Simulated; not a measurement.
# The series with 40 electrons, Zr to Fm⁶⁰⁺

Aim: how levels and radii change as the nucleus grows at a fixed number of electrons, each ion in its NIST ground configuration.

Program: a radial shooting solver on a logarithmic mesh, Libxc functionals. Level of theory: Dirac Kohn-Sham, PBE, spin-unpolarised, spherical densities, finite nucleus; open shells fill j = l - 1/2 first. These are calculated values, not measurements, unless marked.

## (1) The atom as given

| Quantity | Value |
| --- | --- |
| electrons | 40 |
| ions | Zr, Tc³⁺, Pd⁶⁺, In⁹⁺, Te¹²⁺, Cs¹⁵⁺, Ce¹⁸⁺, Pm²¹⁺, Gd²⁴⁺, Ho²⁷⁺, Yb³⁰⁺, Ta³³⁺, Os³⁶⁺, Au³⁹⁺, Pb⁴²⁺, At⁴⁵⁺, Ra⁴⁸⁺, Pa⁵¹⁺, Pu⁵⁴⁺, Bk⁵⁷⁺, Fm⁶⁰⁺ |
| configuration | NIST ground configuration of each |

In the logs a row gives level, spin channel, occupation and eigenvalue; Etot, Ekin, Encl (electron-nucleus), Eh (Hartree) and Exc are energies, all in hartree; err is the last residual, it the number of iterations.

## (2) Zr, [Kr] 4d2 5s2

The run's settings:

```text
Z 40
configuration [Kr] 4d2 5s2
relativity Dirac
functional pbe,pbe
spin unpolarised
j_filling energy
nucleus finite rms 4.2694 fm
c 137.035999084
```

The program printed:

```text
1s1/2   1   2.0000        -654.75106646
2s1/2   1   2.0000         -90.70317830
2p1/2   1   2.0000         -83.02884062
2p3/2   1   4.0000         -79.87364315
3s1/2   1   2.0000         -14.86332713
3p1/2   1   2.0000         -12.00635385
3p3/2   1   4.0000         -11.50406698
3d3/2   1   4.0000          -6.46810818
3d5/2   1   6.0000          -6.37635698
4s1/2   1   2.0000          -1.99964047
4p1/2   1   2.0000          -1.23468770
4p3/2   1   4.0000          -1.16955501
4d3/2   1   2.0000          -0.13380225
4d5/2   1   0.0000          -0.12908560
5s1/2   1   2.0000          -0.16263341
Etot -3598.919799168327
Ekin 3719.1266314897503
Encl -8685.346716947593
Eh 1481.3823003793716
Exc -114.08201408985477
err 7.116015295058262e-09
it 14
```

The top filled level is 4d3/2, -3.641 eV.

Radial moments (bohr):

```csv
level,occupation,energy (eV),<r>,outermost maximum (interpolated),90 % within,nodes
3d3/2,4,-176.01,0.4505,0.346,0.725,0
3d5/2,6,-173.51,0.4540,0.349,0.730,0
4s1/2,2,-54.413,1.213,1.08,1.77,3
4p1/2,2,-33.598,1.348,1.16,2.01,2
4p3/2,4,-31.825,1.379,1.19,2.05,2
5s1/2,2,-4.425,3.733,3.16,5.55,4
4d3/2,2,-3.641,2.286,1.59,3.80,1
4d5/2,0,-3.513,2.315,1.60,3.86,1
```

The radial density on a logarithmic grid:

```csv
r (bohr),4πr²ρ (e/bohr)
0.00125,1.056
0.00194,2.318
0.00299,4.869
0.00464,9.898
0.00721,18.71
0.0112,31.61
0.0172,44.90
0.0268,50.65
0.0416,44.92
0.0640,44.55
0.0994,59.48
0.154,53.04
0.240,37.06
0.369,45.77
0.573,24.99
0.890,9.664
1.37,7.711
2.13,2.519
3.31,1.039
5.13,0.3115
7.91,0.02350
```

## (3) Tc³⁺, [Kr] 4d4

The run's settings:

```text
Z 43
configuration [Kr] 4d4
relativity Dirac
functional pbe,pbe
spin unpolarised
j_filling energy
nucleus finite rms 4.4112 fm
c 137.035999084
```

The program printed:

```text
1s1/2   1   2.0000        -767.63176914
2s1/2   1   2.0000        -110.46707813
2p1/2   1   2.0000        -101.95223647
2p3/2   1   4.0000         -97.60652940
3s1/2   1   2.0000         -20.17419152
3p1/2   1   2.0000         -16.90192721
3p3/2   1   4.0000         -16.17503490
3d3/2   1   4.0000         -10.38771864
3d5/2   1   6.0000         -10.24797093
4s1/2   1   2.0000          -3.80284231
4p1/2   1   2.0000          -2.84009774
4p3/2   1   4.0000          -2.72944135
4d3/2   1   4.0000          -1.29575171
4d5/2   1   0.0000          -1.28302511
Etot -4284.336576058079
Ekin 4450.413444356544
Encl -10308.390759244001
Eh 1701.2630470494987
Exc -127.62230822012047
err 1.6946309399567606e-09
it 14
```

4d3/2 is the highest filled level (-35.259 eV).

## (4) Pd⁶⁺, [Kr] 4d4

The run's settings:

```text
Z 46
configuration [Kr] 4d4
relativity Dirac
functional pbe,pbe
spin unpolarised
j_filling energy
nucleus finite rms 4.5318 fm
c 137.035999084
```

The program printed:

```text
1s1/2   1   2.0000        -891.25041772
2s1/2   1   2.0000        -133.28736003
2p1/2   1   2.0000        -123.90121031
2p3/2   1   4.0000        -118.04402574
3s1/2   1   2.0000         -27.03938813
3p1/2   1   2.0000         -23.33685682
3p3/2   1   4.0000         -22.31365581
3d3/2   1   4.0000         -15.76499707
3d5/2   1   6.0000         -15.56064328
4s1/2   1   2.0000          -6.62895135
4p1/2   1   2.0000          -5.44250000
4p3/2   1   4.0000          -5.26056082
4d3/2   1   4.0000          -3.38360169
4d5/2   1   0.0000          -3.35679047
Etot -5037.280443653097
Ekin 5262.181392786471
Encl -12064.533949821314
Eh 1905.8802578487105
Exc -140.8081444669644
err 8.125823752151487e-09
it 14
```

4d3/2 is the highest filled level (-92.072 eV).

## (5) In⁹⁺, [Kr] 4d4

The run's settings:

```text
Z 49
configuration [Kr] 4d4
relativity Dirac
functional pbe,pbe
spin unpolarised
j_filling energy
nucleus finite rms 4.6156 fm
c 137.035999084
```

The program printed:

```text
1s1/2   1   2.0000       -1025.53268554
2s1/2   1   2.0000        -158.89791649
2p1/2   1   2.0000        -148.61094171
2p3/2   1   4.0000        -140.86150611
3s1/2   1   2.0000         -35.13720281
3p1/2   1   2.0000         -30.99017018
3p3/2   1   4.0000         -29.58357042
3d3/2   1   4.0000         -22.26428153
3d5/2   1   6.0000         -21.97514447
4s1/2   1   2.0000         -10.15041727
4p1/2   1   2.0000          -8.73157131
4p3/2   1   4.0000          -8.45009441
4d3/2   1   4.0000          -6.13962168
4d5/2   1   0.0000          -6.09253833
Etot -5858.244831863504
Ekin 6157.398747354355
Encl -13969.606201725805
Eh 2107.9743568398817
Exc -154.01173433193628
err 5.243926368411507e-09
it 14
```

Highest occupied level: 4d3/2 at -167.07 eV.

## (6) Te¹²⁺, [Kr] 4d4

The run's settings:

```text
Z 52
configuration [Kr] 4d4
relativity Dirac
functional pbe,pbe
spin unpolarised
j_filling energy
nucleus finite rms 4.7423 fm
c 137.035999084
```

The program printed:

```text
1s1/2   1   2.0000       -1170.69581010
2s1/2   1   2.0000        -187.32601962
2p1/2   1   2.0000        -176.10812142
2p3/2   1   4.0000        -166.01872979
3s1/2   1   2.0000         -44.43785039
3p1/2   1   2.0000         -39.83246953
3p3/2   1   4.0000         -37.93809767
3d3/2   1   4.0000         -29.83985611
3d5/2   1   6.0000         -29.44187743
4s1/2   1   2.0000         -14.33083204
4p1/2   1   2.0000         -12.67329705
4p3/2   1   4.0000         -12.25818081
4d3/2   1   4.0000          -9.52017391
4d5/2   1   0.0000          -9.44516409
Etot -6748.190434417483
Ekin 7139.947793445164
Encl -16030.244170898693
Eh 2309.404557302681
Exc -167.2986142666349
err 4.3125547399976425e-09
it 14
```

The top filled level is 4d3/2, -259.06 eV.

## (7) Cs¹⁵⁺, [Kr] 4d4

The run's settings:

```text
Z 55
configuration [Kr] 4d4
relativity Dirac
functional pbe,pbe
spin unpolarised
j_filling energy
nucleus finite rms 4.8041 fm
c 137.035999084
```

The program printed:

```text
1s1/2   1   2.0000       -1327.01513072
2s1/2   1   2.0000        -218.63451709
2p1/2   1   2.0000        -206.45380203
2p3/2   1   4.0000        -193.50152204
3s1/2   1   2.0000         -54.94231688
3p1/2   1   2.0000         -49.86460339
3p3/2   1   4.0000         -47.35856967
3d3/2   1   4.0000         -38.47347974
3d5/2   1   6.0000         -37.93836745
4s1/2   1   2.0000         -19.16106128
4p1/2   1   2.0000         -17.25908270
4p3/2   1   4.0000         -16.66931552
4d3/2   1   4.0000         -13.50714219
4d5/2   1   0.0000         -13.39494787
Etot -7708.294220110314
Ekin 8214.416087437436
Encl -18253.06965191543
Eh 2511.0658145079005
Exc -180.70647014022097
err 3.2186745039324565e-09
it 14
```

4d3/2 is the highest filled level (-367.55 eV).

## (8) Ce¹⁸⁺, [Kr] 4d4

The run's settings:

```text
Z 58
configuration [Kr] 4d4
relativity Dirac
functional pbe,pbe
spin unpolarised
j_filling energy
nucleus finite rms 4.8771 fm
c 137.035999084
```

The program printed:

```text
1s1/2   1   2.0000       -1494.80109493
2s1/2   1   2.0000        -252.90520956
2p1/2   1   2.0000        -239.72822649
2p3/2   1   4.0000        -223.30560016
3s1/2   1   2.0000         -66.66492046
3p1/2   1   2.0000         -61.10057303
3p3/2   1   4.0000         -57.83695074
3d3/2   1   4.0000         -48.15718589
3d5/2   1   6.0000         -47.45204651
4s1/2   1   2.0000         -24.64197294
4p1/2   1   2.0000         -22.48978023
4p3/2   1   4.0000         -21.67643178
4d3/2   1   4.0000         -18.09169466
4d5/2   1   0.0000         -17.93130088
Etot -8739.895814626363
Ekin 9386.022149482102
Encl -20645.175140543673
Eh 2713.5210519485818
Exc -194.26387551337177
err 2.6269103525296694e-09
it 14
```

The top filled level is 4d3/2, -492.30 eV.

## (9) Pm²¹⁺, [Kr] 4d4

The run's settings:

```text
Z 61
configuration [Kr] 4d4
relativity Dirac
functional pbe,pbe
spin unpolarised
j_filling energy
nucleus finite rms 4.962 fm
c 137.035999084
```

The program printed:

```text
1s1/2   1   2.0000       -1674.40544722
2s1/2   1   2.0000        -290.23598375
2p1/2   1   2.0000        -276.02722032
2p3/2   1   4.0000        -255.43175048
3s1/2   1   2.0000         -79.62846835
3p1/2   1   2.0000         -73.56260029
3p3/2   1   4.0000         -69.37057429
3d3/2   1   4.0000         -58.88815003
3d5/2   1   6.0000         -57.97510982
4s1/2   1   2.0000         -30.77976545
4p1/2   1   2.0000         -28.37132235
4p3/2   1   4.0000         -27.27646285
4d3/2   1   4.0000         -23.26949379
4d5/2   1   0.0000         -23.04796798
Etot -9844.513004821229
Ekin 10660.770991312867
Encl -23214.472976573004
Eh 2917.1853093619975
Exc -207.9963289230889
err 2.237236236203124e-09
it 14
```

4d3/2 is the highest filled level (-633.20 eV).

## (10) Gd²⁴⁺, [Kr] 4d4

The run's settings:

```text
Z 64
configuration [Kr] 4d4
relativity Dirac
functional pbe,pbe
spin unpolarised
j_filling energy
nucleus finite rms 5.1569 fm
c 137.035999084
```

The program printed:

```text
1s1/2   1   2.0000       -1866.20982591
2s1/2   1   2.0000        -330.73844114
2p1/2   1   2.0000        -315.46167735
2p3/2   1   4.0000        -289.88395668
3s1/2   1   2.0000         -93.86203300
3p1/2   1   2.0000         -87.27933667
3p3/2   1   4.0000         -81.95998474
3d3/2   1   4.0000         -70.66660936
3d5/2   1   6.0000         -69.50242406
4s1/2   1   2.0000         -37.58412672
4p1/2   1   2.0000         -34.91310341
4p3/2   1   4.0000         -33.46860901
4d3/2   1   4.0000         -29.03876843
4d5/2   1   0.0000         -28.74109397
Etot -11023.817768301255
Ekin 12045.39438141642
Encl -25969.681540495665
Eh 3122.397535755447
Exc -221.92814497745462
err 1.5971206837450316e-09
it 14
```

The top filled level is 4d3/2, -790.19 eV.

## (11) Ho²⁷⁺, [Kr] 4d4

The run's settings:

```text
Z 67
configuration [Kr] 4d4
relativity Dirac
functional pbe,pbe
spin unpolarised
j_filling energy
nucleus finite rms 5.2022 fm
c 137.035999084
```

The program printed:

```text
1s1/2   1   2.0000       -2070.68319293
2s1/2   1   2.0000        -374.54538927
2p1/2   1   2.0000        -358.15818649
2p3/2   1   4.0000        -326.66809141
3s1/2   1   2.0000        -109.40174633
3p1/2   1   2.0000        -102.28520649
3p3/2   1   4.0000         -95.60776882
3d3/2   1   4.0000         -83.49475230
3d5/2   1   6.0000         -82.03040862
4s1/2   1   2.0000         -45.06791756
4p1/2   1   2.0000         -42.12729908
4p3/2   1   4.0000         -40.25348960
4d3/2   1   4.0000         -35.39936187
4d5/2   1   0.0000         -35.00826691
Etot -12279.7818296677
Ekin 13548.164831360886
Encl -28921.326665535657
Eh 3329.4658875229616
Exc -236.08588301589015
err 1.4283723950964577e-09
it 14
```

The top filled level is 4d3/2, -963.27 eV.

## (12) Yb³⁰⁺, [Kr] 4d4

The run's settings:

```text
Z 70
configuration [Kr] 4d4
relativity Dirac
functional pbe,pbe
spin unpolarised
j_filling energy
nucleus finite rms 5.3108 fm
c 137.035999084
```

The program printed:

```text
1s1/2   1   2.0000       -2288.29129932
2s1/2   1   2.0000        -421.79992642
2p1/2   1   2.0000        -404.26066958
2p3/2   1   4.0000        -365.79198284
3s1/2   1   2.0000        -126.28809419
3p1/2   1   2.0000        -118.62041828
3p3/2   1   4.0000        -110.31813790
3d3/2   1   4.0000         -97.37631512
3d5/2   1   6.0000         -95.55661560
4s1/2   1   2.0000         -53.24617388
4p1/2   1   2.0000         -50.02863509
4p3/2   1   4.0000         -47.63275781
4d3/2   1   4.0000         -42.35227500
4d5/2   1   0.0000         -41.84805415
Etot -13614.465610893074
Ekin 15177.86269864721
Encl -32080.50527741405
Eh 3538.672476804788
Exc -250.49550893102025
err 1.1715903499545154e-09
it 14
```

Highest occupied level: 4d3/2 at -1152.5 eV.

(Part 1 of 2 ends here.)

Time and hardware: 21 timed runs behind this took 0.08 to 0.1 s of wall time each (median 0.09 s), on one thread (processor not recorded).
